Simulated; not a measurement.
# TiAl: a line through an energy map, part 2 of 2

Aim: follow the energy of TiAl (P4/mmm, No. 123; 2 atoms in the cell) along one coordinate, volume per atom, with the other held at c/a of the conventional cell = 1.566.

DFT PBE, scalar-relativistic, plane waves, PAW. The steps go on from the part before.

### 7 Point (16.23 Å³, 1.566)

The input, input.yaml:

```yaml
crystal:
  lattice:
    - [2.7472020947, 0.0, 0.0]
    - [0.0, 2.7472020947, 0.0]
    - [0.0, 0.0, 4.3010195994]
  atoms:
    - { symbol: Ti, position: [0.0, 0.0, 0.0] }
    - { symbol: Al, position: [0.5, 0.5, 0.5] }
basis:
  ecutwfc: 520.0
kpoints:
  mp_grid: { grid: [18, 18, 12] }
hamiltonian:
  xc: pbe
  pseudopotentials: { kind: paw, paw: { folder: soft_1 } }
scf:
  occupations: { method: gaussian, width: 0.15 }
output:
  forces: true
  stress: true
  eigenvalues: true
```

On the command line:

```console
$ dft run input.yaml --threads 1 --pin off --max-ram 2048MiB --backend cpu --events-out ev --progress --plain --runs-dir out
```

The log of the run (excerpt; [...] marks lines left out):

```text
[...]
SCF converged after 7 iterations
Free energy (F): -3037.953375 eV
[...]
E sigma→0 (E₀):  -3037.943187 eV
Entropy (-TS):   -0.020377 eV (-10.188 meV/atom)
Fermi energy:    10.954498 eV
[...]
--- Forces (eV/Å), atoms counted from 1 ---
  atom   1  Ti    -0.00000000     0.00000000     0.00000000
  atom   2  Al     0.00000000    -0.00000000     0.00000000
[...]
--- Stress (GPa, compression-positive) ---
        2.606858       0.000000       0.000000
        0.000000       2.606858       0.000000
        0.000000       0.000000      -4.926742
  P = ⅓ Tr σ = 0.0957 GPa (0.957 kbar)
--- Band table (eV; the first three rows and the last of 385) ---
  k-point 0: bands = ["-45.6263", "-22.0253", "-21.5243", "-21.5243", "1.8087", "8.8412", "9.7588", "10.0651", "13.3100", "13.3100", "14.5268", "16.1564"]
[...]
```

Run time: 11 s. Hardware: 1 thread of Arm Neoverse V1, shared host; peak memory 0.45 GiB.

That is 20 meV/atom from the zero.

### 8 Point (16.88 Å³, 1.566)

input.yaml, as its differences from that of step 7:

```diff
@@ -2,5 +2,5 @@
   lattice:
-    - [2.7472020947, 0.0, 0.0]
-    - [0.0, 2.7472020947, 0.0]
-    - [0.0, 0.0, 4.3010195994]
+    - [2.783333833, 0.0, 0.0]
+    - [0.0, 2.783333833, 0.0]
+    - [0.0, 0.0, 4.357587449]
   atoms:
@@ -21 +21,5 @@
   eigenvalues: true
+  write_density: true
+  write_potential: true
+  elf: true
+  volumetric_format: npy
```

On the command line:

```console
$ dft run input.yaml --threads 1 --pin off --max-ram 2048MiB --backend cpu --events-out ev --progress --plain --runs-dir out
```

The log of the run:

```text
[... 32 lines left out ...]
SCF 1 converged in 7 iterations: F = -3037.937045 eV  dr2 = 8.49e-10
SCF converged after 7 iterations
Free energy (F): -3037.937045 eV
Harris-Foulkes:  -3037.937045 eV  (|F-HF|=1.51e-10)
Internal energy: -3037.916111 eV  (E = F + TS)
E sigma→0 (E₀):  -3037.926578 eV
Entropy (-TS):   -0.020934 eV (-10.467 meV/atom)
Fermi energy:    10.452105 eV
--- Per-component energies (eV) ---
  E_band       = -172.790465
  E_kinetic    = 303.113013
  E_local      = -1183.925099  (includes V_loc(G=0)·N_el)
  E_nonlocal   = 71.190538
  E_hartree    = 494.334083
  E_xc         = -153.703526
  E_vxc        = -174.440267  (∫ρ·V_xc dr)
  E_paw        = -1511.794263  (= ΣΔE_a)
  E_vpaw       = -177.396843  (= ΣTr[D̂ρ^β])
  E_aug_tail   = -0.000027  (compensation charges beyond the density's cutoff)
  E_ewald      = -1057.130829
  E_smearing   = -0.020934  (= −TS)
  E_closure    = 0.000000  (closes the sum)
  Σ components = -3037.937045   (vs F -3037.937045, Δ=0.00e0)
--- Forces (eV/Å), atoms counted from 1 ---
  atom   1  Ti    -0.00000000     0.00000000     0.00000000
  atom   2  Al     0.00000000    -0.00000000     0.00000000
  max |Σ_I F_I| component: 3.70e-31 eV/Å
--- Stress (GPa, compression-positive) ---
       -1.617440       0.000000       0.000000
        0.000000      -1.617440       0.000000
        0.000000       0.000000      -8.747831
  P = ⅓ Tr σ = -3.9942 GPa (-39.942 kbar)
--- Band table (eV; the first three rows and the last of 385) ---
  k-point 0: bands = ["-46.2131", "-22.6073", "-22.1389", "-22.1389", "1.4900", "8.4015", "9.2468", "9.6121", "12.6979", "12.6979", "13.8545", "15.3899"]
  k-point 1: bands = ["-46.2131", "-22.6078", "-22.1389", "-22.1389", "1.5425", "7.9979", "9.5370", "9.6181", "12.6831", "12.6831", "13.8549", "15.5674"]
  k-point 2: bands = ["-46.2130", "-22.6093", "-22.1388", "-22.1388", "1.6961", "7.2941", "9.6347", "9.9280", "12.6432", "12.6432", "13.8559", "16.0646"]
  k-point 384: bands = ["-46.0799", "-22.5955", "-22.5955", "-22.4868", "8.0704", "8.5042", "8.5042", "12.3266", "12.4021", "13.1225", "14.7407", "14.7407"]
```

Run time: 15 s. Hardware: 1 thread of Arm Neoverse V1, shared host; peak memory 0.45 GiB.

Density in a lattice plane of the grid's cell (edges 2.78 and 4.36 Å, at 0.000 of the third edge), which holds Ti.

Values in e/Å³, 12 rows by 8 columns:
```
 8.07  5.12  1.37  0.32  0.22  0.32  1.37  5.12
 1.85  1.12  0.40  0.21  0.19  0.21  0.40  1.12
 0.25  0.21  0.18  0.18  0.19  0.18  0.18  0.21
 0.13  0.14  0.16  0.19  0.20  0.19  0.16  0.14
 0.13  0.14  0.17  0.20  0.21  0.20  0.17  0.14
 0.13  0.14  0.17  0.20  0.22  0.20  0.17  0.14
 0.13  0.14  0.17  0.20  0.21  0.20  0.17  0.14
 0.13  0.14  0.16  0.19  0.20  0.19  0.16  0.14
 0.25  0.21  0.18  0.18  0.19  0.18  0.18  0.21
 1.85  1.12  0.40  0.21  0.19  0.21  0.40  1.12
 8.07  5.12  1.37  0.32  0.22  0.32  1.37  5.12
12.20  8.42  2.41  0.41  0.24  0.41  2.41  8.42
```
Columns run along the first of these edges and rows up along the second, over one cell in 8 and 12 even steps from the bottom left corner. Atoms in the plane (fractional): Ti at (0.00, 0.00).

ELF in the same plane.

Ten even steps from ' ' (0.09) to '@' (0.75):
```
%%@@@@@@##==::::--::::==##@@@@@@
@@@@@@##++::..::--::..::++##@@@@
%%%%**==::....--==--....::==**%%
----..    ..--++**++--..    ..--
        ..--++**##**++--..      
      ::--++**##%%##**++--::    
..::::--++**##%%%%%%##**++--::::
----==++**##%%%%@@%%%%##**++==--
----==++**##%%%%@@%%%%##**++==--
--====++**##%%%%@@%%%%##**++====
----==++**##%%%%@@%%%%##**++==--
----==++**##%%%%@@%%%%##**++==--
..::::--++**##%%%%%%##**++--::::
      ::--++**##%%##**++--::    
        ..--++**##**++--..      
----..    ..--++**++--..    ..--
%%%%**==::....--==--....::==**%%
@@@@@@##++::..::--::..::++##@@@@
%%@@@@@@##==::::--::::==##@@@@@@
**##@@@@%%++::::--::::++%%@@@@##
```
Columns run along the first of these edges and rows up along the second, over one cell in 16 and 20 even steps from the bottom left corner. Atoms in the plane (fractional): Ti at (0.00, 0.00).

Both are smooth fields of the valence electrons: close to the nuclei they are not physical.

The highest ELF values outside the cores: 0.77 beside Al, off the lines to its neighbours, 1.2 Å from Al; 0.70 on the Al–Al line, 1.4 Å from Al.

Energy on the map's scale: 28 meV/atom.

### 9 Point (17.53 Å³, 1.566)

input.yaml, as its differences from that of step 8:

```diff
@@ -2,5 +2,5 @@
   lattice:
-    - [2.783333833, 0.0, 0.0]
-    - [0.0, 2.783333833, 0.0]
-    - [0.0, 0.0, 4.357587449]
+    - [2.8186129396, 0.0, 0.0]
+    - [0.0, 2.8186129396, 0.0]
+    - [0.0, 0.0, 4.4128204183]
   atoms:
@@ -21,5 +21 @@
   eigenvalues: true
-  write_density: true
-  write_potential: true
-  elf: true
-  volumetric_format: npy
```

On the command line:

```console
$ dft run input.yaml --threads 1 --pin off --max-ram 2048MiB --backend cpu --events-out ev --progress --plain --runs-dir out
```

The log of the run (excerpt; [...] marks lines left out):

```text
Warning: RAYON_NUM_THREADS=1 ignored (pool sized by the plan → 1); use --threads N
[...]
[... 4 set-up lines as earlier in the session ...]
[...]
Crystal: 2 atoms, lattice volume = 35.058 Å³
Basis set: ecut = 520 eV, 945 PW (Γ), exchange–correlation on 48×48×72 points (8 copies of the dense FFT grid, shifted against one another)
Bands: 12, of which v1, the nominal top of the filled ones, is band 8 counted from 1 (7 counted from 0)
[... 1 set-up line as earlier in the session ...]
Space group: P4/mmm (ITA 123), of the structure as read, at distance tolerance 3.3e-5 Å
k-points: 385 of 3888
[...]
SCF iter   1: F=—  HF=-3038.102361 eV  |F-HF|=—  |Δ(HF+E_count)|=         —  Δρ=4.02e-2  dr2=5.98e-1  ethr=3.10e-3  ⟨swp⟩=4.7  Hψ=22889  notcnv=0
[...]
SCF iter   7: F=-3037.890545 eV  HF=-3037.890545 eV  |F-HF|=1.93e-10  |Δ(HF+E_count)|=   5.04e-8  Δρ=2.78e-6  dr2=1.06e-9  ethr=6.67e-10  ⟨swp⟩=5.2  Hψ=19647  notcnv=0
[...]
SCF converged after 7 iterations
Free energy (F): -3037.890545 eV
[...]
E sigma→0 (E₀):  -3037.879785 eV
Entropy (-TS):   -0.021519 eV (-10.760 meV/atom)
Fermi energy:    9.982878 eV
[...]
--- Forces (eV/Å), atoms counted from 1 ---
  atom   1  Ti    -0.00000000    -0.00000000     0.00000000
  atom   2  Al     0.00000000     0.00000000     0.00000000
[...]
--- Stress (GPa, compression-positive) ---
       -5.114763       0.000000       0.000000
        0.000000      -5.114763       0.000000
        0.000000       0.000000     -11.839453
  P = ⅓ Tr σ = -7.3563 GPa (-73.563 kbar)
--- Band table (eV; the first three rows and the last of 385) ---
  k-point 0: bands = ["-46.7631", "-23.1529", "-22.7125", "-22.7125", "1.1965", "7.9908", "8.7746", "9.1872", "12.1259", "12.1259", "13.2275", "14.6732"]
[...]
```

Run time: 12 s. Hardware: 1 thread of Arm Neoverse V1, shared host; peak memory 0.47 GiB.

That is 52 meV/atom from the zero.

### 10 Grid point (18.18 Å³, 1.566)

input.yaml, as its differences from that of step 9:

```diff
@@ -2,5 +2,5 @@
   lattice:
-    - [2.8186129396, 0.0, 0.0]
-    - [0.0, 2.8186129396, 0.0]
-    - [0.0, 0.0, 4.4128204183]
+    - [2.8529780305, 0.0, 0.0]
+    - [0.0, 2.8529780305, 0.0]
+    - [0.0, 0.0, 4.4666224046]
   atoms:
```

On the command line:

```console
$ dft run input.yaml --threads 1 --pin off --max-ram 2048MiB --backend cpu --events-out ev --progress --plain --runs-dir out
```

The log of the run (excerpt; [...] marks lines left out):

```text
[...]
SCF converged after 7 iterations
Free energy (F): -3037.819438 eV
[...]
E sigma→0 (E₀):  -3037.808372 eV
Entropy (-TS):   -0.022132 eV (-11.066 meV/atom)
Fermi energy:    9.544893 eV
[...]
--- Forces (eV/Å), atoms counted from 1 ---
  atom   1  Ti    -0.00000000     0.00000000     0.00000000
  atom   2  Al     0.00000000    -0.00000000     0.00000000
[...]
--- Stress (GPa, compression-positive) ---
       -7.997376       0.000000       0.000000
        0.000000      -7.997376       0.000000
        0.000000       0.000000     -14.322302
  P = ⅓ Tr σ = -10.1057 GPa (-101.057 kbar)
--- Band table (eV; the first three rows and the last of 385) ---
  k-point 0: bands = ["-47.2777", "-23.6637", "-23.2474", "-23.2474", "0.9260", "7.6073", "8.3390", "8.7891", "11.5918", "11.5918", "12.6431", "14.0037"]
[...]
```

Wall time 12 s (1 thread of Arm Neoverse V1, shared host); peak memory 0.47 GiB.

Energy on the map's scale: 87 meV/atom.

### 11 The line in numbers

This closing draws on all 2 parts.

```
volume per atom (Å³)  step  energy (meV/atom)  slope (meV/atom per Å³)  pressure (GPa)
               14.28     3                123                     −116            18.5
               14.93     4                 63                      −70            11.1
               15.58     5                 30                      −32             5.1
               16.23     7                 20                       −1             0.1
               16.88     8                 28                       25            −4.0
               17.53     9                 52                       46            −7.4
               18.18    10                 87                       63           −10.1
```

Energies count from the relaxed crystal. Slopes come from the forces (and the stress, where the cell changes), not from differences of energies.

```csv
run,outcome
"step 6, run with eigensolver.kind davidson, ecutwfc left out (against step 5)",+1.1 meV/atom
```

What this shows: The lowest point of the line is at 16.23 Å³, 20 meV/atom from the zero. Energies and slopes round the minimum, fitted together, put the minimum at 16.243 Å³, with a curvature of about 43 meV/atom per (Å³)². V·d²E/dV² there is about 110 GPa, a bulk modulus under this line's constraint. The well is lopsided: two grid steps out, the energy rises by 43 meV/atom towards smaller values and 31 meV/atom towards larger ones. The highest point computed, at 14.28 Å³, lies 102 meV/atom above the lowest. This is one cut through a surface in two coordinates; the map's lowest point lies off it.
